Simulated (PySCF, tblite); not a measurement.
**C₄H₉NO₂: geometry, infrared bands and NMR shifts**

Wanted: the infrared bands and NMR shifts of C₄H₉NO₂ (`CCCC[N+](=O)[O-]`), by calculation.

Computed with tblite 0.8.0 and PySCF 2.14.0, with density-fitted response routines of our own, on a single molecule in the gas phase. Atoms count from 0, in the outputs and in this text.

**Experimental background.**

From Pretsch, Buehlmann, Badertscher, Structure Determination of Organic Compounds, 4th ed. (2009), for a solution: 1H shift of H14, H15 against TMS 4.47 ppm; 1H shift of H12, H13 against TMS 2.07 ppm; 1H shift of H10, H11 against TMS 1.5 ppm; 1H shift of H7, H8, H9 against TMS 1.07 ppm.

The results are compared with them further down.

## Step 1: The molecule as given

16 atoms, charge 0, multiplicity 1; geometry from: force field or distance geometry start.

Bonds of the start (Å): C0–C1 1.50, C1–C2 1.49, C2–C3 1.49, C3–N4 1.48, N4–O5 1.26, N4–O6 1.39, C0–H7 1.11, C0–H8 1.09, C0–H9 1.14, C1–H10 1.11, C1–H11 1.13, C2–H12 1.10, C2–H13 1.13, C3–H14 1.11, C3–H15 1.09.

## Step 2: Relaxing the molecule with GFN2-xTB

What the job is given:

```
{"job": {"kind": "relax", "xc": "GFN2-xTB", "basis": "xTB"}, "charge": 0, "multiplicity": 1}
C     -1.674200     0.537400     0.611100
C     -0.823100    -0.691400     0.449700
C      0.075900    -0.698500    -0.737900
C      1.055800     0.421500    -0.836900
N      1.990100     0.433400     0.304700
O      2.047100     1.449400     1.049500
O      2.814600    -0.662800     0.531200
H     -2.043500     0.920300    -0.361100
H     -1.186100     1.289900     1.229700
H     -2.606300     0.162400     1.155000
H     -0.312800    -0.972400     1.396000
H     -1.564000    -1.531600     0.289500
H      0.524100    -1.706300    -0.802600
H     -0.596800    -0.643700    -1.643400
H      0.600800     1.426900    -0.929700
H      1.690700     0.274600    -1.716200
```

Launch:

```bash
OMP_NUM_THREADS=1 python probes_run.py task.json out
```

The driver reads the jobs from task.json and runs them one after another.

Standard output:

```text
step      E/eV     max force
  0    -655.03634    7.104
  1    -656.05416    1.891
  2    -656.10412    2.704
  3    -656.16443    0.573
  4    -656.19674    0.472
  5    -656.21675    0.593
  6    -656.22889    0.313
  7    -656.23608    0.221
  8    -656.24168    0.231
  9    -656.24614    0.213
 10    -656.24936    0.140
 11    -656.25232    0.155
 12    -656.25574    0.201
 13    -656.25968    0.207
 14    -656.26377    0.159
 15    -656.26779    0.170
 16    -656.27194    0.181
 17    -656.27637    0.246
 18    -656.28065    0.197
 19    -656.28419    0.124
 20    -656.28698    0.119
 21    -656.28947    0.152
 22    -656.29173    0.136
 23    -656.29339    0.096
 24    -656.29438    0.063
 25    -656.29498    0.072
 26    -656.29546    0.065
 27    -656.29590    0.046
 28    -656.29628    0.053
 29    -656.29663    0.051
 30    -656.29700    0.051
 31    -656.29749    0.068
 32    -656.29811    0.064
 33    -656.29884    0.075
 34    -656.29960    0.069
 35    -656.30037    0.078
 36    -656.30112    0.082
 37    -656.30172    0.063
 38    -656.30211    0.047
 39    -656.30237    0.038
 40    -656.30255    0.040
 41    -656.30270    0.027
 42    -656.30284    0.030
 43    -656.30302    0.037
 44    -656.30328    0.062
 45    -656.30357    0.063
 46    -656.30378    0.036
 47    -656.30394    0.028
 48    -656.30405    0.025
 49    -656.30420    0.036
 50    -656.30434    0.037
 51    -656.30449    0.038
 52    -656.30458    0.024
 53    -656.30464    0.021
 54    -656.30468    0.017
 55    -656.30472    0.023
 56    -656.30475    0.020
 57    -656.30478    0.018
 58    -656.30482    0.020
 59    -656.30487    0.024
 60    -656.30496    0.040
 61    -656.30507    0.046
 62    -656.30519    0.035
 63    -656.30529    0.026
 64    -656.30535    0.027
 65    -656.30541    0.023
 66    -656.30547    0.022
 67    -656.30550    0.010
 68    -656.30552    0.009
```

The steps of the relaxation: (not every step is listed)

| step | energy from step 0 (eV) | largest force (eV/Å) |
| --- | --- | --- |
| 0 | 0.0000 | 7.1045 |
| 1 | -1.0178 | 1.8914 |
| 2 | -1.0678 | 2.7044 |
| 3 | -1.1281 | 0.5729 |
| 4 | -1.1604 | 0.4721 |
| 5 | -1.1804 | 0.5927 |
| 6 | -1.1925 | 0.3126 |
| 7 | -1.1997 | 0.2209 |
| 8 | -1.2053 | 0.2313 |
| 13 | -1.2233 | 0.2069 |
| 18 | -1.2443 | 0.1970 |
| 23 | -1.2571 | 0.0958 |
| 28 | -1.2599 | 0.0531 |
| 33 | -1.2625 | 0.0754 |
| 38 | -1.2658 | 0.0466 |
| 43 | -1.2667 | 0.0373 |
| 48 | -1.2677 | 0.0255 |
| 53 | -1.2683 | 0.0209 |
| 58 | -1.2685 | 0.0203 |
| 63 | -1.2690 | 0.0260 |
| 64 | -1.2690 | 0.0273 |
| 65 | -1.2691 | 0.0233 |
| 66 | -1.2691 | 0.0220 |
| 67 | -1.2692 | 0.0102 |
| 68 | -1.2692 | 0.0094 |

Distances of close pairs at the start and the end, largest changes first:

| bond | before (Å) | after (Å) | change (Å) |
| --- | --- | --- | --- |
| N4–O6 | 1.390 | 1.207 | -0.184 |
| C0–H9 | 1.142 | 1.087 | -0.056 |
| N4–O5 | 1.261 | 1.207 | -0.054 |
| C1–C2 | 1.490 | 1.530 | +0.041 |
| C1–H11 | 1.132 | 1.092 | -0.040 |
| C2–H13 | 1.129 | 1.091 | -0.038 |
| C2–C3 | 1.491 | 1.529 | +0.038 |
| C0–C1 | 1.503 | 1.525 | +0.021 |

The next job starts from the end point, and lists it.

## Step 3: Vibrational analysis with GFN2-xTB

What the job is given:

```
{"job": {"kind": "ir", "xc": "GFN2-xTB", "basis": "xTB"}, "charge": 0, "multiplicity": 1}
C     -1.679432     0.525473     0.585133
C     -0.838790    -0.737736     0.434485
C      0.065304    -0.720971    -0.799790
C      1.060698     0.440088    -0.805495
N      1.937356     0.352512     0.376539
O      1.912545     1.273923     1.155954
O      2.620036    -0.636502     0.484681
H     -2.214939     0.742365    -0.336926
H     -1.063895     1.382771     0.845320
H     -2.408502     0.391674     1.379748
H     -0.232867    -0.878810     1.332015
H     -1.501617    -1.601438     0.351534
H      0.627203    -1.656005    -0.844442
H     -0.545808    -0.647230    -1.700925
H      0.558553     1.407156    -0.777836
H      1.696557     0.371675    -1.691404
```

Standard output:

```text
mode    cm-1     km/mol
  1      34.0      0.43
  2      41.9      1.91
  3     133.9      2.93
  4     199.5      2.36
  5     260.6      0.78
  6     338.0      3.27
  7     435.0      2.80
  8     488.1      2.55
  9     635.1     23.63
 10     704.6     11.37
 11     788.1     33.30
 12     866.5      3.12
 13     878.6     24.19
 14     936.0     24.21
 15     994.2      2.34
 16    1020.4      7.18
 17    1103.0      2.02
 18    1117.6      4.08
 19    1144.2      6.80
 20    1164.3      5.92
 21    1224.6      3.42
 22    1265.9      4.25
 23    1285.8      8.70
 24    1340.1     18.87
 25    1351.1      2.80
 26    1375.0    192.59
 27    1417.5      6.41
 28    1427.0      9.01
 29    1467.7      6.35
 30    1497.0      0.26
 31    1501.1      2.64
 32    1515.3      4.74
 33    1703.3    451.89
 34    2977.3     13.89
 35    2984.1      2.37
 36    2989.2     13.49
 37    2996.1     35.88
 38    3000.5     27.38
 39    3023.5      7.80
 40    3032.1     49.70
 41    3043.8     38.00
 42    3054.0     24.56
```

The strongest bands and the atoms that carry them (share of the mass-weighted mode):

| cm⁻¹ | km/mol | atoms |
| --- | --- | --- |
| 788 | 33.3 | H11 19 %, H10 17 %, H8 10 % |
| 1375 | 192.6 | N4 43 %, O5 24 %, O6 24 % |
| 1703 | 451.9 | N4 66 %, O5 16 %, O6 16 % |
| 2996 | 35.9 | H10 37 %, H11 23 %, H13 20 % |
| 3000 | 27.4 | H12 46 %, H13 40 % |
| 3032 | 49.7 | H7 90 % |
| 3044 | 38.0 | H8 71 %, H9 18 % |
| 3054 | 24.6 | H9 74 %, H8 21 % |

## Step 4: NMR shieldings: PBE0/pcSseg-1

Settings changed since step 3:

```diff
@@ -1,2 +1,2 @@
-{"job": {"kind": "ir", "xc": "GFN2-xTB", "basis": "xTB"}, "charge": 0, "multiplicity": 1}
+{"job": {"kind": "nmr", "xc": "PBE0", "basis": "pcSseg-1"}, "charge": 0, "multiplicity": 1}
 C     -1.679432     0.525473     0.585133
```

With the program's defaults for keys left out, this is: GIAO PBE0/pcSseg-1 NMR shielding, non-relativistic, gas phase.

Standard output:

```text
coarse grid: 13160 points
cycle   1  E = -362.2040756896  dE =  1.205e+00  |g| = 1.151e+00  |ddm| = 3.472e+00
cycle   2  E = -361.7498847847  dE =  4.542e-01  |g| = 2.060e+00  |ddm| = 1.672e+00
cycle   3  E = -362.4428841891  dE = -6.930e-01  |g| = 1.106e-01  |ddm| = 1.077e+00
cycle   4  E = -362.4446152885  dE = -1.731e-03  |g| = 7.254e-02  |ddm| = 1.317e-01
cycle   5  E = -362.4458083233  dE = -1.193e-03  |g| = 1.124e-02  |ddm| = 5.851e-02
cycle   6  E = -362.4458230566  dE = -1.473e-05  |g| = 7.668e-03  |ddm| = 1.178e-02
cycle   7  E = -362.4458332052  dE = -1.015e-05  |g| = 2.200e-03  |ddm| = 5.757e-03
cycle   8  E = -362.4458341007  dE = -8.956e-07  |g| = 3.565e-04  |ddm| = 1.758e-03
final grid: 126592 points
cycle   9  E = -362.5089181065  dE = -3.470e-05  |g| = 1.376e-02  |ddm| = 3.157e-02
cycle  10  E = -362.5088625137  dE =  5.559e-05  |g| = 2.251e-02  |ddm| = 2.170e-02
cycle  11  E = -362.5089536218  dE = -9.111e-05  |g| = 2.096e-03  |ddm| = 1.318e-02
cycle  12  E = -362.5089545137  dE = -8.920e-07  |g| = 3.045e-04  |ddm| = 1.446e-03
cycle  13  E = -362.5089545245  dE = -1.080e-08  |g| = 2.227e-04  |ddm| = 3.632e-04
cycle  14  E = -362.5089545328  dE = -8.227e-09  |g| = 8.184e-05  |ddm| = 1.859e-04
cycle  15  E = -362.5089545340  dE = -1.258e-09  |g| = 1.076e-05  |ddm| = 5.818e-05
cycle  16  E = -362.5089545341  dE = -2.535e-11  |g| = 2.639e-06  |ddm| = 8.846e-06
converged SCF energy = -362.5089545341

GIAO shielding tensors (ppm)
atom      isotropic    diamagn.    paramagn.     s11        s22        s33       span
  0 C      173.892     248.289     -74.397    159.432    174.415    187.830     28.399
  1 C      165.887     247.837     -81.949    156.849    167.546    173.267     16.418
  2 C      152.549     248.532     -95.983    147.248    150.010    160.389     13.141
  3 C      114.742     249.798    -135.057     79.319     91.712    173.194     93.875
  4 N     -146.279     311.360    -457.638   -278.631   -220.651     60.446    339.077
  5 O     -359.762     397.765    -757.527   -764.828   -444.705    130.247    895.074
  6 O     -310.497     398.741    -709.238   -678.112   -441.971    188.591    866.703
  7 H       31.189      30.302       0.887     27.232     28.982     37.352     10.120
  8 H       30.286      30.972      -0.686     25.239     29.587     36.033     10.794
  9 H       30.467      28.867       1.600     25.939     27.633     37.828     11.889
 10 H       30.322      31.766      -1.444     26.357     29.330     35.280      8.923
 11 H       30.163      30.454      -0.292     24.477     28.944     37.067     12.590
 12 H       29.057      30.698      -1.641     24.740     26.949     35.482     10.742
 13 H       30.268      31.218      -0.949     26.237     28.696     35.871      9.634
 14 H       27.183      31.178      -3.995     25.550     26.716     29.282      3.732
 15 H       27.389      28.928      -1.539     24.880     26.213     31.074      6.194
```

Wall time 20 s (1 thread, shared host).

The references, computed at this level on geometries of the same kind, shield at (ppm): 1H TMS 31.72, 13C TMS 186.9, 15N NH3 267.7, 17O H2O 336.1. Their shielding less the atom's gives the shift. The references are single molecules in the gas phase, so shifts against H2O, NH3, PH3, H3PO4 or CFCl3 are not on the usual liquid scales and can be off by tens of ppm. Atoms listed in one row are averaged.

| atoms | environment | σ (ppm) | δ (ppm) | δ scaled to CDCl3 | measured |
| --- | --- | --- | --- | --- | --- |
| C3 | sp3 CH2 bonded to N | 114.7 | 72.2 | 68.5 | – |
| C2 | sp3 CH2 | 152.5 | 34.4 | 31.6 | – |
| C1 | sp3 CH2 | 165.9 | 21.0 | 18.6 | – |
| C0 | methyl carbon | 173.9 | 13.0 | 10.8 | – |
| H14, H15 | hydrogen on an sp3 CH2 bonded to N | 27.29 | 4.43 | 4.28 | 4.47 |
| H12, H13 | hydrogen on an sp3 CH2 | 29.66 | 2.05 | 2.04 | 2.07 |
| H10, H11 | hydrogen on an sp3 CH2 | 30.24 | 1.47 | 1.50 | 1.50 |
| H7, H8, H9 | hydrogen on a methyl carbon | 30.65 | 1.07 | 1.11 | 1.07 |
| N4 | nitro nitrogen | -146.3 | 414.0 | – | – |
| O5, O6 | oxygen bonded to N | -335.1 | 671.2 | – | – |

The scaled column applies a straight-line fit of computed shieldings to shifts measured in CDCl3 (root-mean-square error 0.16 ppm for H, 1.9 ppm for C).

Measured values: solution, not stated per compound (mostly CDCl3 or CCl4); Pretsch, Buehlmann, Badertscher, Structure Determination of Organic Compounds, 4th ed. (2009), against TMS.

The run also stored atomic charges by several schemes (e):

| atoms | Mulliken | IAO | Hirshfeld | ESP fit |
| --- | --- | --- | --- | --- |
| C0 | -0.29 | -0.42 | -0.12 | -0.25 |
| C1 | -0.28 | -0.26 | -0.07 | 0.12 |
| C2 | -0.27 | -0.26 | -0.07 | -0.04 |
| C3 | -0.02 | -0.21 | -0.02 | -0.16 |
| N4 | 0.28 | 0.58 | 0.25 | 0.72 |
| O5, O6 | -0.31 | -0.39 | -0.19 | -0.42 |

Mayer bond orders: C0–C1 1.05, C1–C2 1.04, C2–C3 1.03, C3–N4 0.81, N4–O5 1.59, N4–O6 1.58.

## Step 5: What came out

| quantity | value |
| --- | --- |
| strongest single infrared mode (GFN2-xTB) | 1703 cm⁻¹, 452 km/mol |
| zero-point energy (GFN2-xTB) | 84.0 kcal/mol |
| 13C shifts against TMS (PBE0/pcSseg-1) | 72.2, 34.4, 21.0, 13.0 ppm |
| 1H shifts against TMS (PBE0/pcSseg-1, means over atoms taken as alike) | 4.43, 2.05, 1.47, 1.07 ppm |
| 15N shifts against NH3 (PBE0/pcSseg-1) | 414.0 ppm |
| 17O shifts against H2O (PBE0/pcSseg-1, means over atoms taken as alike) | 671.2 ppm |
| measured, and computed on the same scale | H14 δ 4.47, 4.43; H12 δ 2.07, 2.05; H10 δ 1.50, 1.47; H7 δ 1.07, 1.07 ppm |

What this shows: Over 68 steps the energy fell by 1.269 eV; of the close pairs, N4–O6 changed most, 1.390 to 1.207 Å. No mode is imaginary among the 42: a minimum at this level. The strongest single mode, at 1703 cm⁻¹, moves mainly N4. GFN2-xTB is a fitted tight-binding method: band positions and strengths are rough. Its intensities can rank the bands wrongly. C3 (sp3 CH2 bonded to N) lies farthest downfield among carbon, at 72.2 ppm; pulled downfield by the heteroatom. The most deshielded hydrogen is H14, H15 (mean) (hydrogen on an sp3 CH2 bonded to N), at 4.43 ppm: its carbon carries N, hence the downfield position. At PBE0/pcSseg-1: The widest tensor belongs to O5, O6: span 881 ppm, with a paramagnetic part of -733 ppm. 4 measured 1H shifts can be compared: mean absolute error 0.02 ppm, mean signed error -0.02 ppm. Vibration, temperature and solvent are missing from the calculation, and it holds one conformer, so part of the miss against the measured shifts is not the functional's.
